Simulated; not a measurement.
# H₂Br (doublet): correlated methods under varied settings at distance Br1–H2 along a hydrogen transfer = 1.321 Å

What do other methods and options give for H₂Br (doublet) at this geometry, and how long do they take?

The runs use an electronic-structure code, Gaussian basis; the settings change from run to run.

9 further runs of the same task are left out: 7 that didn't finish, 2 set aside as unsound or not needed.

### Step 1. The geometry

The geometry derives from fragments relaxed apart (PBE0/def2-TZVP) and kept rigid, so it is no stationary point. A hydrogen atom is moved between rigid fragments. No spin-orbit coupling is included. The filled d shell of Br may be among the frozen orbitals whatever the setting's name suggests; the logs give the count.

3 atoms, charge 0, spin multiplicity 2.

Atoms are counted from 1 here; the program's logs count them from 0.

Bond lengths: Br1–H2 1.321 Å.

### Step 2. BCCD on ROHF/6-31G

in.yaml

```yaml
crystal:
  periodic: [false, false, false]
  atoms:
    - {symbol: Br, position_ang: [0.000000, 0.000000, -1.374667]}
    - {symbol: H, position_ang: [0.000000, 0.000000, -0.053667]}
    - {symbol: H, position_ang: [0.000000, 0.000000, 1.428333]}
basis:
  gaussian: {orbitals: 6-31G}
magnetization: {spin_polarized: false, initial_magnetization: 1}
correlation: {method: bccd, electrons: valence}
```

The run is started by

```sh
dft run in.yaml --threads 1 --pin off --events-out ev --progress --plain --max-ram 2393MiB
```

Output:

```text
Functional definition: HF
  name "HF"
  cite "Fock, Z. Phys. 61, 126 (1930) doi:10.1007/BF01340294"
  parent pbe
  exchange = exact_x
  correlation = 0
323 factors; integrals over basis functions are off by at most 6.4e-4 eV
mean field evaluation 1: about -70016.8677 eV, gradient 1.1e1 eV
mean field evaluation 2: about -70016.8695 eV, gradient 1.1e1 eV
mean field evaluation 4: about -70017.7969 eV, gradient 1.2e0 eV
mean field evaluation 8: about -70017.8002 eV, gradient 2.3e-4 eV
mean field evaluation 16: about -70017.8002 eV, gradient 1.3e-6 eV
mean field -70017.80015132 eV, -2573.1066957915 hartree, gradient 1.3e-6 eV, S^2 0.750000; 0 other end points of the search recorded, 0 dependent functions left out
9 core orbitals not correlated: weight in the atoms' cores, before any rotation towards them, 1.000 or more for the frozen orbitals, at most 0.000 for the correlated occupied ones
reference -70017.80015132 eV, -2573.1066957915 hartree; 10, 9 occupied and 14, 15 virtual orbitals, 323 factors
second order -4.87314965 eV of doubles, -0.00882223 eV of singles
cycle   1  -4.79499162 eV  change    8.7e-2 eV  update   3.5e-2
cycle   2  -4.90535961 eV  change   -1.1e-1 eV  update   1.2e-2
cycle   3  -4.90427843 eV  change    1.1e-3 eV  update   5.0e-3
cycle   4  -4.90221297 eV  change    2.1e-3 eV  update   2.3e-3
cycle   5  -4.90422517 eV  change   -2.0e-3 eV  update   9.8e-4
cycle   6  -4.90354023 eV  change    6.8e-4 eV  update   3.0e-4
cycle   7  -4.90362123 eV  change   -8.1e-5 eV  update   7.8e-5
cycle   8  -4.90364881 eV  change   -2.8e-5 eV  update   2.2e-5
cycle   9  -4.90365056 eV  change   -1.8e-6 eV  update   6.6e-6
Total energy: -70022.70380188 eV, -2573.2869016257 hartree
```

Run time: 1.2 s. Hardware: 1 thread of Arm Neoverse N1, shared host.

From the report: correlation -4.9037 eV; largest double amplitude 0.05.

### Step 3. MRCISD+Q(relaxed)(1,6)/cc-pVDZ

Changes to in.yaml since step 2:

```diff
@@ -7,4 +7,4 @@
 basis:
-  gaussian: {orbitals: 6-31G}
+  gaussian: {orbitals: cc-pVDZ}
 magnetization: {spin_polarized: false, initial_magnetization: 1}
-correlation: {method: bccd, electrons: valence}
+correlation: {method: fic_mrcisd_q_relaxed, electrons: outside_noble_gas, active_space: {window: {electrons: 1, orbitals: 6}}}
```

The command is unchanged.

Output, shortened:

```text
Functional definition: HF
  name "HF"
  cite "Fock, Z. Phys. 61, 126 (1930) doi:10.1007/BF01340294"
  parent pbe
[...]
405 factors; integrals over basis functions are off by at most 2.3e-3 eV
[...]
mean field -70027.24577002 eV, -2573.4538158761 hartree, gradient 9.2e-7 eV, S^2 0.750000; 0 other end points of the search recorded, 0 dependent functions left out
reference -70027.24577002 eV, -2573.4538158761 hartree; 19, 18 occupied and 18, 19 virtual orbitals, 405 factors
state -70027.24577002 eV, -2573.4538158761 hartree
contracted CI cycle   1: correlation 0.00000000 eV, 0.0000000000 hartree, residual 1.57e1 eV
contracted CI cycle   2: correlation -3.67781979 eV, -0.1351573843 hartree, residual 1.90e0 eV
contracted CI cycle   3: correlation -3.74703948 eV, -0.1377011612 hartree, residual 4.57e-1 eV
contracted CI cycle   4: correlation -3.75085953 eV, -0.1378415453 hartree, residual 1.24e-1 eV
contracted CI cycle   5: correlation -3.75116501 eV, -0.1378527715 hartree, residual 3.67e-2 eV
contracted CI cycle   6: correlation -3.75119176 eV, -0.1378537544 hartree, residual 9.69e-3 eV
contracted CI cycle   7: correlation -3.75119345 eV, -0.1378538166 hartree, residual 2.40e-3 eV
contracted CI cycle   8: correlation -3.75119356 eV, -0.1378538206 hartree, residual 6.63e-4 eV
state -70027.24577002 eV, -2573.4538158761 hartree; corrected -70031.22961684 eV, -2573.6002195464 hartree
WARN: 5 active orbitals are nearly empty or full. The corrections depend on them more than the energy does, and are more stable in an active space without them
Total energy: -70031.22961684 eV, -2573.6002195464 hartree
```

Run time: 2.4 s. Hardware: 1 thread of Arm Neoverse N1, shared host.

From the report: 5 determinants; active occupations 1.00, 0.00, 0.00, 0.00, 0.00, 0.00. The report marks this result as in doubt.

### Step 4. BCCD on UHF/6-31G

in.yaml

```yaml
crystal:
  periodic: [false, false, false]
  atoms:
    - {symbol: Br, position_ang: [0.000000, 0.000000, -1.374667]}
    - {symbol: H, position_ang: [0.000000, 0.000000, -0.053667]}
    - {symbol: H, position_ang: [0.000000, 0.000000, 1.428333]}
basis:
  gaussian: {orbitals: 6-31G}
magnetization: {spin_polarized: true, initial_magnetization: 1}
correlation: {method: bccd, electrons: all}
output: {forces: true}
```

Launched as before.

Output, shortened:

```text
Functional definition: HF
  name "HF"
  cite "Fock, Z. Phys. 61, 126 (1930) doi:10.1007/BF01340294"
  parent pbe
[...]
323 factors; integrals over basis functions are off by at most 6.4e-4 eV
[...]
mean field -70017.81740732 eV, -2573.1073299376 hartree, gradient 1.2e-6 eV, S^2 0.752822; 0 other end points of the search recorded, 0 dependent functions left out
reference -70017.81740732 eV, -2573.1073299376 hartree; 19, 18 occupied and 14, 15 virtual orbitals, 323 factors
second order -6.25731688 eV of doubles, -0.00000000 eV of singles
cycle   1  -5.95484967 eV  change    3.0e-1 eV  update   3.9e-2
[...]
cycle  10  -6.10539662 eV  change    1.3e-7 eV  update   1.5e-6
[...]
Total energy: -70023.92280393 eV, -2573.3316991249 hartree
Atom 0 at     0.000000     0.000000    -1.374667 Å, force     0.000000     0.000000    -4.712064 eV/Å
Atom 1 at     0.000000     0.000000    -0.053667 Å, force    -0.000000    -0.000000     4.107336 eV/Å
Atom 2 at     0.000000     0.000000     1.428333 Å, force     0.000000    -0.000000     0.604729 eV/Å
Dipole moment:     0.000000    -0.000000     0.297109 e Å
```

Run time: 9.5 s. Hardware: 1 thread of Arm Neoverse N1, shared host.

From the report: ⟨S²⟩ of the determinant 0.753 (pure doublet: 0.75); correlation -6.1054 eV; largest double amplitude 0.05.

### Step 5. MP2 on UHF/6-31G

Changes to in.yaml since step 4:

```diff
@@ -9,3 +9,3 @@
 magnetization: {spin_polarized: true, initial_magnetization: 1}
-correlation: {method: bccd, electrons: all}
+correlation: {method: mp2, electrons: all}
 output: {forces: true}
```

The command is unchanged.

Output, shortened:

```text
Functional definition: HF
  name "HF"
  cite "Fock, Z. Phys. 61, 126 (1930) doi:10.1007/BF01340294"
  parent pbe
[...]
323 factors; integrals over basis functions are off by at most 6.4e-4 eV
[...]
mean field -70017.81740732 eV, -2573.1073299376 hartree, gradient 1.2e-6 eV, S^2 0.752822; 0 other end points of the search recorded, 0 dependent functions left out
reference -70017.81740732 eV, -2573.1073299376 hartree; 19, 18 occupied and 14, 15 virtual orbitals, 323 factors
second order -6.25731688 eV of doubles, -0.00000000 eV of singles
[...]
Total energy: -70024.07472420 eV, -2573.3372820918 hartree
Atom 0 at     0.000000     0.000000    -1.374667 Å, force     0.000000     0.000000    -4.511860 eV/Å
Atom 1 at     0.000000     0.000000    -0.053667 Å, force    -0.000000    -0.000000     3.875618 eV/Å
Atom 2 at     0.000000     0.000000     1.428333 Å, force     0.000000    -0.000000     0.636242 eV/Å
Dipole moment:     0.000000    -0.000000     0.306408 e Å
```

Wall time 0.96 s (1 thread of Arm Neoverse N1, shared host).

From the report: ⟨S²⟩ of the determinant 0.753 (pure doublet: 0.75).

### Step 6. HF/6-31G

Changes to in.yaml since step 5:

```diff
@@ -9,3 +9,3 @@
 magnetization: {spin_polarized: true, initial_magnetization: 1}
-correlation: {method: mp2, electrons: all}
-output: {forces: true}
+hamiltonian: {xc: hf}
+output: {forces: true, orbitals: {seedname: orbitals}}
```

The command is unchanged.

Output, shortened:

```text
Functional definition: HF
  name "HF"
  cite "Fock, Z. Phys. 61, 126 (1930) doi:10.1007/BF01340294"
  parent pbe
[...]
323 factors; integrals over basis functions are off by at most 6.4e-4 eV
[...]
mean field -70017.81740732 eV, -2573.1073299376 hartree, gradient 2.1e-5 eV, S^2 0.752822; 0 other end points of the search recorded, 0 dependent functions left out
[...]
reference -70017.81740732 eV, -2573.1073299376 hartree; 19, 18 occupied and 14, 15 virtual orbitals, 323 factors
Total energy: -70017.81740732 eV, -2573.1073299376 hartree
Atom 0 at     0.000000     0.000000    -1.374667 Å, force     0.000000     0.000000    -4.129628 eV/Å
Atom 1 at     0.000000     0.000000    -0.053667 Å, force    -0.000000    -0.000000     3.447894 eV/Å
Atom 2 at     0.000000     0.000000     1.428333 Å, force     0.000000    -0.000000     0.681733 eV/Å
Dipole moment:    -0.000000    -0.000000     0.324892 e Å
```

It took 0.66 s on 1 thread of Arm Neoverse N1, shared host.

From the report: ⟨S²⟩ of the determinant 0.753 (pure doublet: 0.75).

### Step 7. BCCD(T)/aug-cc-pVDZ

Changes to in.yaml since step 6:

```diff
@@ -7,5 +7,6 @@
 basis:
-  gaussian: {orbitals: 6-31G}
+  gaussian: {orbitals: aug-cc-pVDZ}
 magnetization: {spin_polarized: true, initial_magnetization: 1}
-hamiltonian: {xc: hf}
-output: {forces: true, orbitals: {seedname: orbitals}}
+hamiltonian: {xc: {name: r2SCAN}}
+correlation: {method: bccd_t, electrons: valence, diis_vectors: 1}
+scf: {omitted_lower_state_checks: [cluster_reference]}
```

Launched as before.

Output, shortened:

```text
Functional definition: r2SCAN
  name "r2SCAN"
  cite "Furness, Kaplan, Ning, Perdew & Sun, J. Phys. Chem. Lett. 11, 8208 (2020) doi:10.1021/acs.jpclett.0c02405"
  cite "Furness, Kaplan, Ning, Perdew & Sun, J. Phys. Chem. Lett. 11, 9248 (2020) doi:10.1021/acs.jpclett.0c03077"
  parent r2scan
[...]
561 factors; integrals over basis functions are off by at most 1.2e-3 eV
[...]
mean field -70074.99391153 eV, -2575.2085277119 hartree, gradient 8.9e-6 eV, S^2 0.751535; 0 other end points of the search recorded, 0 dependent functions left out
9 core orbitals not correlated: weight in the atoms' cores, before any rotation towards them, 1.000 or more for the frozen orbitals, at most 0.000 for the correlated occupied ones
reference -70027.09833104 eV, -2573.4483975936 hartree; 10, 9 occupied and 35, 36 virtual orbitals, 561 factors
second order -4.32814328 eV of doubles, -0.19911102 eV of singles
cycle   1  -4.73461814 eV  change   -2.1e-1 eV  update   3.8e-2
[...]
cycle  10  -4.82890862 eV  change   -1.4e-5 eV  update   2.0e-5
perturbative correction -0.11281148 eV, -0.0041457453 hartree
Total energy: -70032.04005113 eV, -2573.6300024575 hartree
Checks for a lower state left out: cluster_reference
```

It took 9 s on 1 thread of Arm Neoverse N1, shared host.

From the report: ⟨S²⟩ of the determinant 0.752 (pure doublet: 0.75); correlation -4.9417 eV; largest double amplitude 0.03.

### Step 8. CCSDT(Q) on ROHF/6-31G

in.yaml

```yaml
crystal:
  periodic: [false, false, false]
  atoms:
    - {symbol: Br, position_ang: [0.000000, 0.000000, -1.374667]}
    - {symbol: H, position_ang: [0.000000, 0.000000, -0.053667]}
    - {symbol: H, position_ang: [0.000000, 0.000000, 1.428333]}
basis:
  gaussian: {orbitals: 6-31G}
magnetization: {spin_polarized: false, initial_magnetization: 1}
correlation: {method: ccsdt_q, electrons: outside_noble_gas}
accuracy: high
output: {forces: true}
```

Same command.

Output:

```text
Functional definition: HF
  name "HF"
  cite "Fock, Z. Phys. 61, 126 (1930) doi:10.1007/BF01340294"
  parent pbe
  exchange = exact_x
  correlation = 0
488 factors; integrals over basis functions are off by at most 4.4e-9 eV
mean field evaluation 1: about -70016.8650 eV, gradient 1.1e1 eV
mean field evaluation 2: about -70016.8694 eV, gradient 1.1e1 eV
mean field evaluation 4: about -70017.7974 eV, gradient 1.2e0 eV
mean field evaluation 8: about -70017.8003 eV, gradient 1.8e-4 eV
mean field evaluation 16: about -70017.7956 eV, gradient 1.9e-1 eV
mean field -70017.80029058 eV, -2573.1067009093 hartree, gradient 7.5e-9 eV, S^2 0.750000; 0 other end points of the search recorded, 0 dependent functions left out
14 core orbitals not correlated: weight in the atoms' cores, before any rotation towards them, 0.999 or more for the frozen orbitals, at most 0.000 for the correlated occupied ones
reference -70017.80029058 eV, -2573.1067009093 hartree; 5, 4 occupied and 14, 15 virtual orbitals, 488 factors
second order -1.20922863 eV of doubles, -0.00882038 eV of singles
cycle   1  -1.40964002 eV  change   -1.9e-1 eV  update   3.4e-2
cycle   2  -1.49826656 eV  change   -8.9e-2 eV  update   1.3e-2
cycle   3  -1.50388309 eV  change   -5.6e-3 eV  update   4.0e-3
cycle   4  -1.50397166 eV  change   -8.9e-5 eV  update   2.0e-3
cycle   5  -1.50414149 eV  change   -1.7e-4 eV  update   8.9e-4
cycle   6  -1.50422034 eV  change   -7.9e-5 eV  update   2.4e-4
cycle   7  -1.50429808 eV  change   -7.8e-5 eV  update   7.8e-5
cycle   8  -1.50431928 eV  change   -2.1e-5 eV  update   2.9e-5
cycle   9  -1.50431231 eV  change    7.0e-6 eV  update   9.5e-6
cycle  10  -1.50431125 eV  change    1.1e-6 eV  update   2.7e-6
cycle  11  -1.50431186 eV  change   -6.0e-7 eV  update   1.0e-6
cycle  12  -1.50431165 eV  change    2.1e-7 eV  update   3.1e-7
cycle  13  -1.50431160 eV  change    4.9e-8 eV  update   1.2e-7
cycle  14  -1.50431155 eV  change    4.6e-8 eV  update   3.7e-8
cycle  15  -1.50431154 eV  change    6.8e-9 eV  update   1.5e-8
cycle  16  -1.50431154 eV  change    6.6e-9 eV  update   9.3e-9
cycle  17  -1.50431154 eV  change   -4.6e-9 eV  update   7.8e-9
cycle  18  -1.50431154 eV  change    1.2e-9 eV  update   3.0e-9
cycle  19  -1.50431154 eV  change  -2.3e-10 eV  update   1.2e-9
cycle  20  -1.50431154 eV  change  -1.4e-11 eV  update  4.0e-10
perturbative correction 0.00010120 eV, 0.0000037190 hartree
the calculation of the forces begins
Total energy: -70019.30450092 eV, -2573.1619796198 hartree
Atom 0 at     0.000000     0.000000    -1.374667 Å, force     0.000000     0.000000    -4.765995 eV/Å
Atom 1 at     0.000000     0.000000    -0.053667 Å, force    -0.000000    -0.000000     4.160862 eV/Å
Atom 2 at     0.000000     0.000000     1.428333 Å, force     0.000000     0.000000     0.605133 eV/Å
Dipole moment:    -0.000000    -0.000000     0.299201 e Å
```

Wall time 27 s (1 thread of Arm Neoverse N1, shared host); peak memory 0.27 GiB.

From the report: correlation -1.5042 eV; T1 0.010; largest double amplitude 0.05.

### Step 9. CCSDT on UHF/def2-SVP

in.yaml

```yaml
crystal:
  periodic: [false, false, false]
  atoms:
    - {symbol: Br, position_ang: [0.000000, 0.000000, -1.374667]}
    - {symbol: H, position_ang: [0.000000, 0.000000, -0.053667]}
    - {symbol: H, position_ang: [0.000000, 0.000000, 1.428333]}
basis:
  gaussian: {orbitals: def2-SVP}
magnetization: {spin_polarized: true, initial_magnetization: 1}
correlation: {method: ccsdt, electrons: valence}
```

Same command.

Output, shortened:

```text
Functional definition: HF
  name "HF"
  cite "Fock, Z. Phys. 61, 126 (1930) doi:10.1007/BF01340294"
  parent pbe
[...]
627 factors; integrals over basis functions are off by at most 1.6e-7 eV
[...]
mean field -70019.51407289 eV, -2573.1696812475 hartree, gradient 4.6e-6 eV, S^2 0.752604; 0 other end points of the search recorded, 0 dependent functions left out
9 core orbitals not correlated: weight in the atoms' cores, before any rotation towards them, 1.000 or more for the frozen orbitals, at most 0.000 for the correlated occupied ones
reference -70019.51407289 eV, -2573.1696812475 hartree; 10, 9 occupied and 23, 24 virtual orbitals, 627 factors
second order -6.63528788 eV of doubles, -0.00000000 eV of singles
cycle   1  -6.68538965 eV  change   -5.0e-2 eV  update   4.5e-2
[...]
cycle  12  -6.94666232 eV  change   -1.8e-6 eV  update   1.1e-6
Total energy: -70026.46073521 eV, -2573.4249663790 hartree
```

Run time: 20 s. Hardware: 1 thread of Arm Neoverse N1, shared host; peak memory 0.3 GiB.

From the report: ⟨S²⟩ of the determinant 0.753 (pure doublet: 0.75); correlation -6.9467 eV; T1 0.005; largest double amplitude 0.05.

### Step 10. All runs side by side

Where basis and cores are those of an earlier FCI/6-31G run (-70019.3045 eV), and the state is the same kind, the miss against it is given. † marks a result that the program doubts.

| level | correlated | functions | energy (eV) | from FCI (meV) | time |
| --- | --- | --- | --- | --- | --- |
| BCCD on ROHF/6-31G | valence | 33 | -70022.7038 |  | 1.2 s |
| MRCISD+Q(relaxed)(1,6)/cc-pVDZ † | outside noble gas | 37 | -70031.2296 |  | 2.4 s |
| BCCD on UHF/6-31G | all | 33 | -70023.9228 |  | 9.5 s |
| MP2 on UHF/6-31G | all | 33 | -70024.0747 |  | 0.96 s |
| HF/6-31G |  | 33 | -70017.8174 | 1487.1 | 0.66 s |
| BCCD(T)/aug-cc-pVDZ (on r2SCAN orbitals) | valence | 54 | -70032.0401 |  | 9 s |
| CCSDT(Q) on ROHF/6-31G | outside noble gas | 33 | -70019.3045 | 0.0 | 27 s |
| CCSDT on UHF/def2-SVP | valence | 42 | -70026.4607 |  | 20 s |

### Step 11. What came out

| quantity | value |
| --- | --- |
| runs | 8 |
| quickest | HF/6-31G, 0.66 s |
| slowest | CCSDT(Q) on ROHF/6-31G, 27 s |

What this shows: Total energies in different bases, with other cores or another treatment of relativity can't be set against each other. CCSDT(Q) on ROHF/6-31G took 40 times as long as HF/6-31G; the jobs differ in more than the method. Hartree-Fock, CASSCF and CASCI lack dynamic correlation by design.
